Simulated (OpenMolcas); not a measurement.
**Ag⁴⁺ among point charges: CASSCF and CASPT2 levels and susceptibility**

How does a field of 6 point charges split the states of Ag⁴⁺, and what χT follows?

Method: state-averaged CASSCF and CASPT2, spin-orbit coupling by RASSI with atomic mean-field integrals. Code: OpenMolcas 26.06.

## Step 1: The system

```
Species                           : Ag⁴⁺ (silver, Z = 47, 43 electrons)
Basis                             : ANO-RCC-VDZP [6s5p3d1f], 43 functions
Scalar Hamiltonian                : DKH2, point nucleus
Inactive shells                   : 1s 2s 2p 3s 3p 3d 4s 4p
Active space                      : 7 electrons in 5 orbitals (4d)
Some configurations of this space : 4d7
Orbitals                          : optimised for each spin and parity, averaged over all roots
```

The outer shells:

4d7
```
4d [↑↓][↑↓][↑ ][↑ ][↑ ]
```

The ion sits among 6 point charges of -1.7 e arranged as a tetragonal octahedron (D4h), 2.01 Å from the ion, with the axial distance 2.291 Å.

Each step is its own input file, run in one work folder so that later steps find the files of earlier ones. Labels, J, g values, rates, χT and fits are worked out afterwards by a script from the matrices that RASSI stores. The input lists half of the charges; inversion (Group=XYZ) makes the rest.

## Step 2: One- and two-electron integrals

File a.inp:

```
&GATEWAY
Coord
1

Ag 0.0 0.0 0.0
Basis=ANO-RCC-VDZP
Group=XYZ
NoMove
AngMom=0.0 0.0 0.0
AMFI
XField
3 Angstrom 0
2.010000 0.000000 0.000000 -1.700000
0.000000 2.010000 0.000000 -1.700000
0.000000 0.000000 2.291400 -1.700000
&SEWARD
```

On the command line:

```sh
$ OMP_NUM_THREADS=1 MOLCAS_MEM=1689 MOLCAS_PROJECT=a pymolcas a.inp > a.log
```

The log of the run:

```text
Basis set label: AG.ANO-RCC...6S5P3D1F.

      Electronic valence basis set:
      ------------------
      Associated Effective Charge  47.000000 au
      Associated Actual Charge     47.000000 au
      Nuclear Model: Point charge

      Shell  nPrim  nBasis  Cartesian Spherical Contaminant
         s      21       6        X
         p      18       5        X
         d      13       3                 X
         f       6       1                 X
                  Relativistic Douglas-Kroll-Hess integrals:
                    - DKH order of Hamiltonian: 2
                    - DKH order of Properties : 0
                  Atomic mean-field integrals
```

## Step 3: CASSCF: quartets of even parity, 10 roots

File a.inp:

```
&RASSCF
FileOrb=start.orb
Symmetry=1
Spin=4
nActEl=7 0 0
Inactive=9 9
Ras2=5 0
CIRoot=10 10 1
SDav=10
CIMx=300
Iter=120 100
PrWF=0.3
OrbListing=Nothing
MaxOrb=0
>>> COPY $Project.JobIph JOB001
```

On the command line:

```sh
$ OMP_NUM_THREADS=1 MOLCAS_MEM=1689 MOLCAS_PROJECT=a pymolcas a.inp > a.log
```

start.orb holds the contracted functions of the basis, ordered by shell, or the orbitals of the step before.

The log of the run, shortened:

```text
[...]
      Number of active orbitals                  5
[...]
      Spin quantum number                      1.5
[...]
      Active orbitals                            5   0
[...]
      Number of CSFs                            10
      Number of root(s) required                10
[...]
      Convergence after  8 iterations
[...]
      Natural orbitals and occupation numbers for root  1
      sym 1:   1.080895   1.919105   1.000000   1.919105   1.080895
      Natural orbitals and occupation numbers for root  2
      sym 1:   1.823893   1.823893   1.176107   1.176107   1.000000
      Natural orbitals and occupation numbers for root  3
      sym 1:   1.823893   1.176107   1.176107   1.823893   1.000000
::    RASSCF root number  1 Total energy:  -5318.18072240
::    RASSCF root number  2 Total energy:  -5318.17487538
::    RASSCF root number  3 Total energy:  -5318.17487538
[...]
::    RASSCF root number  7 Total energy:  -5318.14150063
::    RASSCF root number  8 Total energy:  -5318.09628684
::    RASSCF root number  9 Total energy:  -5318.09628684
::    RASSCF root number 10 Total energy:  -5318.07351034
```

## Step 4: CASSCF: doublets of even parity, 40 roots

File a.inp:

```
&RASSCF
FileOrb=start.orb
Symmetry=1
Spin=2
nActEl=7 0 0
Inactive=9 9
Ras2=5 0
CIRoot=40 40 1
SDav=40
CIMx=300
Iter=120 100
PrWF=0.3
OrbListing=Nothing
MaxOrb=0
>>> COPY $Project.JobIph JOB002
```

The log of the run, shortened:

```text
[...]
      Number of active orbitals                  5
[...]
      Spin quantum number                      0.5
[...]
      Active orbitals                            5   0
[...]
      Number of CSFs                            40
      Number of root(s) required                40
[...]
      Convergence after  7 iterations
[...]
      Natural orbitals and occupation numbers for root  1
      sym 1:   0.232986   1.901056   1.042147   1.911906   1.911906
      Natural orbitals and occupation numbers for root  2
      sym 1:   1.097475   1.861827   1.138154   1.861827   1.040717
      Natural orbitals and occupation numbers for root  3
      sym 1:   1.665175   1.853909   0.529216   1.182850   1.768850
::    RASSCF root number  1 Total energy:  -5318.10960974
::    RASSCF root number  2 Total energy:  -5318.09765748
::    RASSCF root number  3 Total energy:  -5318.09565757
[...]
::    RASSCF root number 27 Total energy:  -5318.04365912
::    RASSCF root number 28 Total energy:  -5318.04243592
::    RASSCF root number 29 Total energy:  -5317.99208280
::    RASSCF root number 30 Total energy:  -5317.99208280
```

## Step 5: State interaction with spin-orbit coupling

File a.inp:

```
&RASSI
NrOfJobIphs=2 10 40
1 2 3 4 5 6 7 8 9 10
1 2 3 4 5 6 7 8 9 10 11 12 13 14 15 16 17 18 19 20 21 22 23 24 25 26 27
28 29 30 31 32 33 34 35 36 37 38 39 40
IphNames
JOB001
JOB002
EJob
SpinOrbit
DIPRint=1.0
SOCoupling=1000.0
Subsets=2
Property=9
'ANGMOM' 1 'ANGMOM' 2 'ANGMOM' 3 'MLTPL  1' 1 'MLTPL  1' 2 'MLTPL  1' 3
'AMFI' 1 'AMFI' 2 'AMFI' 3
SOProperty=3
'ANGMOM' 1 'ANGMOM' 2 'ANGMOM' 3
```

The log of the run:

```text
SPIN-FREE ENERGIES:
  (Shifted by EMIN (a.u.) =      -5318.1807224000)

 SF State       Relative EMIN(au)   Rel lowest level(eV)    D:o, cm**(-1)      L_eff

     1             0.0000000000        0.0000000000              0.0000         3.0
     2             0.0058470239        0.1591056270           1283.2734         3.0
     3             0.0058470239        0.1591056270           1283.2734         3.0
     4             0.0173243608        0.4714198733           3802.2577         3.0
     5             0.0220352584        0.5996099276           4836.1802         3.0
     6             0.0220352584        0.5996099276           4836.1802         3.0
     7             0.0392217741        1.0672788443           8608.1844         3.0
    11             0.0711126553        1.9350739292          15607.4238         4.0
    12             0.0830649226        2.2603116937          18230.6433         4.2
     8             0.0844355615        2.2976086775          18531.4637         1.1
     9             0.0844355615        2.2976086775          18531.4637         1.1
    13             0.0850648305        2.3147319596          18669.5723         4.0
    14             0.0850648305        2.3147319596          18669.5723         4.0
    15             0.0861759556        2.3449672141          18913.4361         4.0
    16             0.0906335480        2.4662644823          19891.7645         4.0
    17             0.0926971644        2.5224183446          20344.6760         4.1
    18             0.0926971644        2.5224183446          20344.6760         4.1
    19             0.0983687175        2.6767491669          21589.4380         4.0
    20             0.1040924755        2.8325005569          22845.6577         4.1
    21             0.1040924755        2.8325005569          22845.6577         4.1
    10             0.1072120554        2.9173886501          23530.3263         1.1
    22             0.1081074663        2.9417540210          23726.8463         2.3
    23             0.1171666022        3.1882656665          25715.0968         4.8
    24             0.1177542643        3.2042567679          25844.0737         4.0
    25             0.1177542643        3.2042567679          25844.0737         4.0
    26             0.1222418579        3.3263704096          26828.9867         4.4
    27             0.1238319967        3.3696402905          27177.9818         4.3
    28             0.1238319967        3.3696402905          27177.9818         4.3
    29             0.1241835739        3.3792071949          27255.1441         4.4
    30             0.1245776046        3.3899293162          27341.6238         4.7
    31             0.1297289324        3.5301040857          28472.2096         3.7
    32             0.1297289324        3.5301040857          28472.2096         3.7
    33             0.1332347944        3.6255034505          29241.6574         2.9
    34             0.1361189917        3.7039864588          29874.6655         2.4
    35             0.1370295792        3.7287648062          30074.5164         3.3
    36             0.1370295792        3.7287648062          30074.5164         3.3
    37             0.1370632841        3.7296819640          30081.9138         3.0
    38             0.1382864805        3.7629668327          30350.3743         4.5
    39             0.1886395981        5.1331449648          41401.6063         3.0
    40             0.1886395981        5.1331449648          41401.6063         3.0
Eigenvalues of complex Hamiltonian:
   -----------------------------------
  (Shifted by EMIN (a.u.) =      -5318.1807224000)

 SO State       Relative EMIN(au)   Rel lowest level(eV)    D:o, cm**(-1)     J-value

     1            -0.0136852042        0.0000000000              0.0000         4.3
     2            -0.0136852042        0.0000000000              0.0000         4.3
     3            -0.0107224592        0.0806203974            650.2474         4.1
     4            -0.0107224592        0.0806203974            650.2474         4.1
     5            -0.0045911191        0.2474626614           1995.9210         2.1
     6            -0.0045911191        0.2474626614           1995.9210         2.1
     7            -0.0030481095        0.2894500911           2334.5724         3.6
     8            -0.0030481095        0.2894500911           2334.5724         3.6
     9             0.0003210340        0.3811291572           3074.0140         3.0
    10             0.0003210340        0.3811291572           3074.0140         3.0
    11             0.0074623020        0.5754529582           4641.3411         2.7
    12             0.0074623020        0.5754529582           4641.3411         2.7
    13             0.0146857162        0.7720120723           6226.6973         2.7
    14             0.0146857162        0.7720120723           6226.6973         2.7
    15             0.0181879688        0.8673132191           6995.3529         2.4
    16             0.0181879688        0.8673132191           6995.3529         2.4
    17             0.0186713105        0.8804656190           7101.4341         2.8
    18             0.0186713105        0.8804656190           7101.4341         2.8
    19             0.0227060984        0.9902577893           7986.9677         2.2
    20             0.0227060984        0.9902577893           7986.9677         2.2
    21             0.0229768633        0.9976256781           8046.3937         2.0
    22             0.0229768633        0.9976256781           8046.3937         2.0
    23             0.0289537516        1.1602650941           9358.1691         1.9
    24             0.0289537516        1.1602650941           9358.1691         1.9
    25             0.0430851800        1.5448008514          12459.6591         2.1
    26             0.0430851800        1.5448008514          12459.6591         2.1
    27             0.0436709447        1.5607403206          12588.2196         1.6
    28             0.0436709447        1.5607403206          12588.2196         1.6
    29             0.0658460116        2.1641546303          17455.0843         3.0
    30             0.0658460116        2.1641546303          17455.0843         3.0
    31             0.0746815356        2.4045814859          19394.2576         2.8
    32             0.0746815356        2.4045814859          19394.2576         2.8
    33             0.0749275311        2.4112753665          19448.2474         2.1
    34             0.0749275311        2.4112753665          19448.2474         2.1
    35             0.0760780438        2.4425824099          19700.7557         2.1
    36             0.0760780438        2.4425824099          19700.7557         2.1
    37             0.0768864703        2.4645808178          19878.1849         2.3
    38             0.0768864703        2.4645808178          19878.1849         2.3
    39             0.0783517557        2.5044532650          20199.7778         2.4
    40             0.0783517557        2.5044532650          20199.7778         2.4
    41             0.0828653197        2.6272735978          21190.3906         1.9
Weights of the five most important spin-orbit-free states for each spin-orbit state.

 SO State  Total energy (au)           Spin-free states, spin, and weights
 -------------------------------------------------------------------------------------------------------
    1        -0.013685       1 1.5  0.5826    3 1.5  0.1775    2 1.5  0.1775    4 1.5  0.0177   19 0.5  0.0117
    2        -0.013685       1 1.5  0.5826    3 1.5  0.1775    2 1.5  0.1775    4 1.5  0.0177   19 0.5  0.0117
    3        -0.010722       1 1.5  0.4647    2 1.5  0.1948    3 1.5  0.1948    4 1.5  0.0768    5 1.5  0.0214
    4        -0.010722       1 1.5  0.4647    2 1.5  0.1948    3 1.5  0.1948    4 1.5  0.0768    6 1.5  0.0214
    5        -0.004591       2 1.5  0.3244    3 1.5  0.3244    6 1.5  0.1400    5 1.5  0.1400    1 1.5  0.0196
    6        -0.004591       3 1.5  0.3244    2 1.5  0.3244    6 1.5  0.1400    5 1.5  0.1400    1 1.5  0.0196
    7        -0.003048       2 1.5  0.2767    3 1.5  0.2767    4 1.5  0.1599    1 1.5  0.1146    5 1.5  0.0543
    8        -0.003048       3 1.5  0.2767    2 1.5  0.2767    4 1.5  0.1599    1 1.5  0.1146    6 1.5  0.0543
    9         0.000321       4 1.5  0.2449    2 1.5  0.1622    3 1.5  0.1622    1 1.5  0.1390    6 1.5  0.1041
   10         0.000321       4 1.5  0.2449    2 1.5  0.1622    3 1.5  0.1622    1 1.5  0.1390    5 1.5  0.1041
   11         0.007462       1 1.5  0.3436    3 1.5  0.2574    2 1.5  0.2574    4 1.5  0.0785    5 1.5  0.0204
   12         0.007462       1 1.5  0.3436    3 1.5  0.2574    2 1.5  0.2574    4 1.5  0.0785    5 1.5  0.0204
```

These steps: 8.6 s of run time, 1 thread of Arm Neoverse V2, shared host.

States without spin-orbit coupling:

| state | degeneracy | E (cm-1) | free-ion L (%) |
| --- | --- | --- | --- |
| 4A2 | 1 | 0 | F (97) |
| 4E | 2 | 1283 | F (100) |
| 4B2 | 1 | 3802 | F (100) |
| 4E | 2 | 4836 | F (98) |
| 4B1 | 1 | 8608 | F (100) |
| 2A1 | 1 | 15607 | G (62) |
| 2A2 | 1 | 18231 | G (75) |
| 4E | 2 | 18531 | P (98) |
| 2E | 2 | 18670 | G (76) |
| 2B1 | 1 | 18913 | G (76) |
| 2B2 | 1 | 19892 | G (95) |
| 2E | 2 | 20345 | G (85) |
| 2A1 | 1 | 21589 | G (99) |
| 2E | 2 | 22846 | H (61) |
| 4A2 | 1 | 23530 | P (97) |
| 2A2 | 1 | 23727 | P (78) |
| 2A2 | 1 | 25715 | H (79) |
| 2E | 2 | 25844 | H (62) |
| 2A1 | 1 | 26829 | H (70) |
| 2E | 2 | 27178 | H (68) |
| 2B2 | 1 | 27255 | H (74) |
| 2B1 | 1 | 27342 | H (83) |
| 2E | 2 | 28472 | D (50) |
| 2A1 | 1 | 29242 | D (66) |

With spin-orbit coupling:

| E (cm-1) | Degeneracy | Label | 2S+1 | g |
| --- | --- | --- | --- | --- |
| 0.0 | 2 | E1/2 | 4 | 1.70 6.36 6.36 |
| 650.2 | 2 | E3/2 | 4 | 2.64 2.64 3.91 |
| 1996 | 2 | E1/2 | 4 | 1.84 1.84 9.51 |
| 2335 | 2 | E3/2 | 4 | 1.42 1.42 5.19 |
| 3074 | 2 | E1/2 | 4 | 1.40 1.40 5.22 |
| 4641 | 2 | E3/2 | 4 | 1.23 1.27 1.27 |
| 6227 | 2 | E1/2 | 4 | 2.37 2.37 3.24 |
| 6995 | 2 | E1/2 | 4 | 2.19 2.19 4.30 |
| 7101 | 2 | E3/2 | 4 | 1.97 2.77 2.77 |
| 7987 | 2 | E1/2 | 4 | 2.72 2.76 2.76 |
| 8046 | 2 | E3/2 | 4 | 0.37 0.37 1.81 |
| 9358 | 2 | E3/2 | 4 | 1.20 2.72 2.72 |
| 12460 | 2 | E1/2 | 4 | 0.15 0.15 3.08 |
| 12588 | 2 | E3/2 | 4 | 0.91 2.09 2.09 |
| 17455 | 2 | E1/2 | 2 | 0.73 3.46 3.46 |
| 19394 | 2 | E3/2 | 2 | 0.29 0.58 0.58 |
| 19448 | 2 | E1/2 | 4 | 0.07 3.02 3.02 |
| 19701 | 2 | E3/2 | 4 | 2.31 2.62 2.62 |
| 19878 | 2 | E1/2 | 2 | 3.09 3.09 3.29 |
| 20200 | 2 | E3/2 | 4 | 0.28 0.28 4.37 |
| 21190 | 2 | E1/2 | 4 | 2.17 3.62 3.62 |
| 21374 | 2 | E3/2 | 2 | 1.16 3.14 3.14 |
| 22666 | 2 | E1/2 | 2 | 0.69 4.08 4.08 |
| 22975 | 2 | E1/2 | 2 | 1.13 1.13 2.92 |

The table of states holds 24 of 37 computed; the rest, higher up, is left out. Principal g values are given for doublets only; a zero marks a field direction without first-order Zeeman splitting.

Powder χT (cm³ K/mol): 2.63 at 2 K, 2.65 at 5 K, 2.67 at 10 K, 2.72 at 20 K, 2.88 at 50 K, 3.14 at 100 K, 3.39 at 150 K, 3.62 at 200 K, 3.82 at 250 K, 3.99 at 300 K.

Orbitals of the lowest block (energies include the constant potential of the surroundings):

| shell | space | energy (hartree) | mean occupation | ⟨r²⟩ (bohr²) |
| --- | --- | --- | --- | --- |
| 1s | inactive | -941.5016 | 2.000 | 0.00127 |
| 2s | inactive | -141.4069 | 2.000 | 0.0213 |
| 2p | inactive | -126.6309 | 6.000 | 0.0169 |
| 3s | inactive | -26.9124 | 2.000 | 0.154 |
| 3p | inactive | -21.9211 | 6.000 | 0.155 |
| 3d | inactive | -14.0239 | 10.000 | 0.142 |
| 4s | inactive | -3.7666 | 2.000 | 0.943 |
| 4p | inactive | -2.1983 | 6.000 | 1.10 |
| 4d | RAS2 |  | 7.000 | 1.75 |

(Continued in part 2 of 2.)
